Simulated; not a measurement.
**In2SbAs: vibrational, elastic and dielectric response**

Aim: for In2SbAs, compute the phonons at Γ and, if it has a gap, its response to an electric field, read the electric field gradients at the nuclei and get the elastic tensor.

Method: DFT LDA, scalar-relativistic, plane waves, PAW.

2 further runs of the same task are left out: 2 set aside as unsound or not needed.

### 1 The starting structure

It takes space group R3m (No. 160, trigonal). The conventional cell has a = 4.413 Å, b = 4.413 Å, c = 21.653 Å, α = 90.00°, β = 90.00°, γ = 120.00°. Around In (site symmetry 3m) lie 1 As at 2.61 Å and 3 Sb at 2.75 Å. In (site symmetry 3m) has 3 As at 2.67 Å and 1 Sb at 2.79 Å in its first shell of neighbours. Around Sb (site symmetry 3m) lie 4 In at 2.75 to 2.79 Å. As (site symmetry 3m) is surrounded by 4 In at 2.61 to 2.67 Å.

Coordinates:

```cif
data_structure
_symmetry_space_group_name_H-M 'P 1'
_symmetry_Int_Tables_number 1
_cell_length_a 7.6540
_cell_length_b 7.6540
_cell_length_c 7.6540
_cell_angle_alpha 33.508
_cell_angle_beta 33.508
_cell_angle_gamma 33.508
_cell_volume 121.72
loop_
_atom_site_label
_atom_site_type_symbol
_atom_site_fract_x
_atom_site_fract_y
_atom_site_fract_z
_atom_site_occupancy
In1 In 0.99492 0.99492 0.99492 1
In2 In 0.50484 0.50484 0.50484 1
Sb1 Sb 0.37579 0.37579 0.37579 1
As1 As 0.87445 0.87445 0.87445 1
```

It goes back to an entry of the Materials Project, which need not be the stable form.

It is the result of an earlier relaxation at this level (volume 30.43 Å³/atom; gap on the mesh: none (metal)).

### 2 Linear response at Γ

Contents of input.yaml:

```yaml
crystal:
  lattice:
    - [2.2064030984, 1.2738674228, 7.2175587752]
    - [-2.2064030984, 1.2738674228, 7.2175587752]
    - [0.0, -2.5477348456, 7.2175587752]
  atoms:
    - { symbol: In, position: [0.9949188938, 0.9949188938, 0.9949188938] }
    - { symbol: In, position: [0.5048369042, 0.5048369042, 0.5048369042] }
    - { symbol: Sb, position: [0.3757925465, 0.3757925465, 0.3757925465] }
    - { symbol: As, position: [0.8744516554, 0.8744516554, 0.8744516554] }
basis:
  ecutwfc: 420
kpoints:
  mp_grid: { grid: [12, 12, 12] }
hamiltonian:
  xc: lda
scf:
  occupations: { method: fermi_dirac, width: 0.15 }
output:
  eigenvalues: true
phonons:
  method: dfpt
  eigenvectors: true
```

Started as:

```bash
$ dft run input.yaml --threads 2 --pin off --max-ram 6144MiB --backend cpu --events-out ev --progress --plain --runs-dir out
```

The log of the run:

```text
Warning: RAYON_NUM_THREADS=2 ignored (pool sized by the plan → 2); use --threads N
band count auto-derived: 35 (N_el = 56.0; filled up to band 28; 34 by the electrons, moments and atoms)
Engine: dft, aarch64-unknown-linux-gnu
Pseudopotentials: kind: paw
Pseudopotential: In, paw, valence charge 13, recommended cutoff 420 eV (normal), In.paw
Pseudopotential: Sb, paw, valence charge 15, recommended cutoff 420 eV (normal), Sb.paw
Pseudopotential: As, paw, valence charge 15, recommended cutoff 420 eV (normal), As.paw
Functional definition: SPW92
  exchange = slater_x
  correlation = pw_c
Crystal: 4 atoms, lattice volume = 121.717 Å³
Basis set: ecut = 420 eV, 2437 PW (Γ), exchange–correlation on 108×108×108 points (8 copies of the dense FFT grid, shifted against one another)
Bands: 35, of which v1, the nominal top of the filled ones, is band 28 counted from 1 (27 counted from 0)
Symmetry: 6 space group operations
k-points: 476 of 1728 (irreducible under 2 space group operations, time reversal used)
Non-local potential: In, projectors of the file, l = 0: 2, l = 1: 2, l = 2: 2, l = 3: 2
Non-local potential: Sb, projectors of the file, l = 0: 2, l = 1: 2, l = 2: 2, l = 3: 2
Non-local potential: As, projectors of the file, l = 0: 2, l = 1: 2, l = 2: 3, l = 3: 1
PAW form: soft (Blöchl's): semilocal exchange-correlation on the pseudo side does not see the compensation charge
PAW frozen core: In, regenerated for the run's functional, and the local potential with it (the file was generated under x = pbe(κ = 0.804, μ = 0.2195149727645171), c = pbe(β = 0.06672455060314922))
PAW frozen core: Sb, regenerated for the run's functional, and the local potential with it (the file was generated under x = pbe(κ = 0.804, μ = 0.2195149727645171), c = pbe(β = 0.06672455060314922))
PAW frozen core: As, regenerated for the run's functional, and the local potential with it (the file was generated under x = pbe(κ = 0.804, μ = 0.2195149727645171), c = pbe(β = 0.06672455060314922))
PAW one-centre angular grid: In, 590 points (default); XC on 64 Gauss nodes
PAW one-centre angular grid: Sb, 590 points (default); XC on 64 Gauss nodes
PAW one-centre angular grid: As, 590 points (default); XC on 64 Gauss nodes
Initial density: superposition of atomic densities (neutral atoms: chi_scale 0, normalization atom), corrected by the library's trained network
Initial wavefunctions: pseudopotential atomic-orbital guess
Functional: x = slater, c = lda
SCF iter   1: F=—  HF=-22024.325589 eV  |F-HF|=—  |Δ(HF+E_count)|=         —  Δρ=7.23e-3  dr2=5.25e-2  ethr=1.77e-3  ⟨swp⟩=6.5  Hψ=75225  notcnv=0
preconditioner: auto → Kerker (q_TF=auto, 2.397 Å⁻¹)  [metal: Δε(μ)=0.044 eV  Ē_g=13.907 eV  σ=0.150 eV  W_gap=0.07  n_scr=28 (ndim 8)  ℏωp=20.2 eV  f_vac=0.101  D(μ)=0.22/eV (n_scr^D=0)]
SCF iter   2: F=—  HF=-22024.312261 eV  |F-HF|=—  |Δ(HF+E_count)|=   1.33e-2  Δρ=3.63e-3  dr2=1.68e-2  ethr=9.37e-5  ⟨swp⟩=1.7  Hψ=25108  notcnv=0
SCF iter   3: F=—  HF=-22024.308049 eV  |F-HF|=—  |Δ(HF+E_count)|=   4.21e-3  Δρ=7.67e-4  dr2=1.87e-3  ethr=3.00e-5  ⟨swp⟩=2.8  Hψ=28105  notcnv=0
SCF iter   4: F=—  HF=-22024.307800 eV  |F-HF|=—  |Δ(HF+E_count)|=   2.49e-4  Δρ=3.39e-4  dr2=4.29e-4  ethr=3.34e-6  ⟨swp⟩=2.0  Hψ=29725  notcnv=0
SCF iter   5: F=—  HF=-22024.307744 eV  |F-HF|=—  |Δ(HF+E_count)|=   5.53e-5  Δρ=1.67e-4  dr2=1.35e-4  ethr=7.67e-7  ⟨swp⟩=2.0  Hψ=24848  notcnv=0
SCF iter   6: F=—  HF=-22024.307730 eV  |F-HF|=—  |Δ(HF+E_count)|=   1.45e-5  Δρ=8.35e-5  dr2=2.57e-5  ethr=2.41e-7  ⟨swp⟩=2.0  Hψ=30001  notcnv=0
SCF iter   7: F=—  HF=-22024.307724 eV  |F-HF|=—  |Δ(HF+E_count)|=   5.48e-6  Δρ=3.16e-5  dr2=5.47e-6  ethr=4.58e-8  ⟨swp⟩=2.0  Hψ=29903  notcnv=0
SCF iter   8: F=—  HF=-22024.307724 eV  |F-HF|=—  |Δ(HF+E_count)|=   4.73e-7  Δρ=1.38e-5  dr2=1.16e-6  ethr=9.77e-9  ⟨swp⟩=2.0  Hψ=18564  notcnv=0
SCF iter   9: F=—  HF=-22024.307746 eV  |F-HF|=—  |Δ(HF+E_count)|=   2.21e-5  Δρ=5.01e-6  dr2=8.53e-8  ethr=2.07e-9  ⟨swp⟩=2.0  Hψ=19014  notcnv=0
SCF iter  10: F=—  HF=-22024.307746 eV  |F-HF|=—  |Δ(HF+E_count)|=   5.02e-9  Δρ=1.21e-6  dr2=3.05e-9  ethr=1.52e-10  ⟨swp⟩=2.0  Hψ=30001  notcnv=0
SCF iter  11: F=—  HF=-22024.307746 eV  |F-HF|=—  |Δ(HF+E_count)|=   1.13e-9  Δρ=4.71e-7  dr2=5.39e-10  ethr=5.44e-12  ⟨swp⟩=2.0  Hψ=30008  notcnv=0
SCF iter  12: F=—  HF=-22024.307746 eV  |F-HF|=—  |Δ(HF+E_count)|=  1.60e-10  Δρ=2.15e-7  dr2=1.03e-10  ethr=1.00e-12  ⟨swp⟩=2.1  Hψ=24560  notcnv=0
SCF iter  13: F=—  HF=-22024.307746 eV  |F-HF|=—  |Δ(HF+E_count)|=  7.28e-12  Δρ=8.34e-8  dr2=2.11e-11  ethr=1.00e-12  ⟨swp⟩=1.0  Hψ=16660  notcnv=0
SCF iter  14: F=-22024.307746 eV  HF=-22024.307746 eV  |F-HF|=3.64e-12  |Δ(HF+E_count)|=  3.64e-12  Δρ=3.07e-8  dr2=3.74e-12  ethr=1.00e-12  ⟨swp⟩=6.0  Hψ=69593  notcnv=0
SCF 1 converged in 14 iterations: F = -22024.307746 eV  dr2 = 3.74e-12
DFPT response loops at Γ: preconditioner auto → Kerker (q_TF=auto, 2.397 Å⁻¹) (partly filled bands, converged f_vac=0.087); β = 1.00, the filter's whole step (`scf.mixing.beta` (0.50) is not read by the response loops under this deck's `scf.mixing.preconditioner`; to damp them name `kerker` or `kerker_dos`, under which they read `scf.mixing.beta`, and type it under 1.00, their step now; both keys bind the ground state too); Broyden in place of MSR1
the response loops of the zone centre start from zero, take more passes and end by a threshold: the memory limit or budget leaves too little room for the subspace of the ground state's own states beside the solves, or none could be made (phonons.method)
```

It took 26 min on 2 threads of Arm Neoverse V2, shared host.

The run hit its time limit, so its numbers aren't used.

### 3 Field gradients

input.yaml: that of step 2 with these lines changed.

```diff
@@ -19,5 +19,11 @@
 output:
+  forces: true
+  stress: true
   eigenvalues: true
-phonons:
-  method: dfpt
-  eigenvectors: true
+  efg: {}
+checkpoint:
+  read: start.run
+  write: ck
+  compress: false
+  write_wavefunctions: false
+  write_every: 100000
```

Started as:

```bash
$ dft run input.yaml --threads 2 --pin off --max-ram 6144MiB --backend cpu --events-out ev --progress --plain --runs-dir out
```

The log of the run, cut to the lines that bear on the results:

```text
Warning: RAYON_NUM_THREADS=2 ignored (pool sized by the plan → 2); use --threads N
[...]
band count auto-derived: 35 (N_el = 56.0; filled up to band 28; 34 by the electrons, moments and atoms)
In, Sb: output.efg is read without spin–orbit coupling, which moves field gradients at and beside such atoms by some per cent and up to a factor of two; PAW files take it under magnetization.noncollinear and magnetization.spin_orbit
[...]
[... 5 set-up lines as earlier in the session ...]
[...]
Crystal: 4 atoms, lattice volume = 121.717 Å³
Basis set: ecut = 420 eV, 2437 PW (Γ), FFT grids on a1−a3, a2−a3, a3
[...]
  atom   3  Sb     0.00000000    -0.00000000     0.00013497
  atom   4  As     0.00000000    -0.00000000     0.00002077
[...]
--- Stress (GPa, compression-positive) ---
        0.000055       0.000000       0.000000
        0.000000       0.000055      -0.000000
        0.000000      -0.000000       0.000744
  P = ⅓ Tr σ = 0.0003 GPa (0.003 kbar)
--- PAW observables at the nuclei: V_zz in 10²¹ V/m², potentials from the cell's mean, atoms counted from 1 ---
  atom   1  In V_zz =    -0.348255   η = 0.0000   by run symmetry: allowed
            electrostatic potential = -7936.645469 V   contact ρ = none
  atom   2  In V_zz =    -0.156672   η = 0.0000   by run symmetry: allowed
            electrostatic potential = -7936.407697 V   contact ρ = none
  atom   3  Sb V_zz =    +4.180992   η = 0.0000   by run symmetry: allowed
            electrostatic potential = -8407.680288 V   contact ρ = none
  atom   4  As V_zz =    -2.888088   η = 0.0000   by run symmetry: allowed
            electrostatic potential = -4514.789230 V   contact ρ = none
--- Band table (eV; the first three rows and the last of 189) ---
[...]
```

It took 28 s on 2 threads of Arm Neoverse V2, shared host; peak memory 0.81 GiB.

One row a distinct site:

```
atom  V_zz (10²¹ V/m²)     η
 In1            -0.348  0.00
 In2            -0.157  0.00
 Sb3              4.18  0.00
 As4             -2.89  0.00
```

(Part 1 of 2 ends here.)
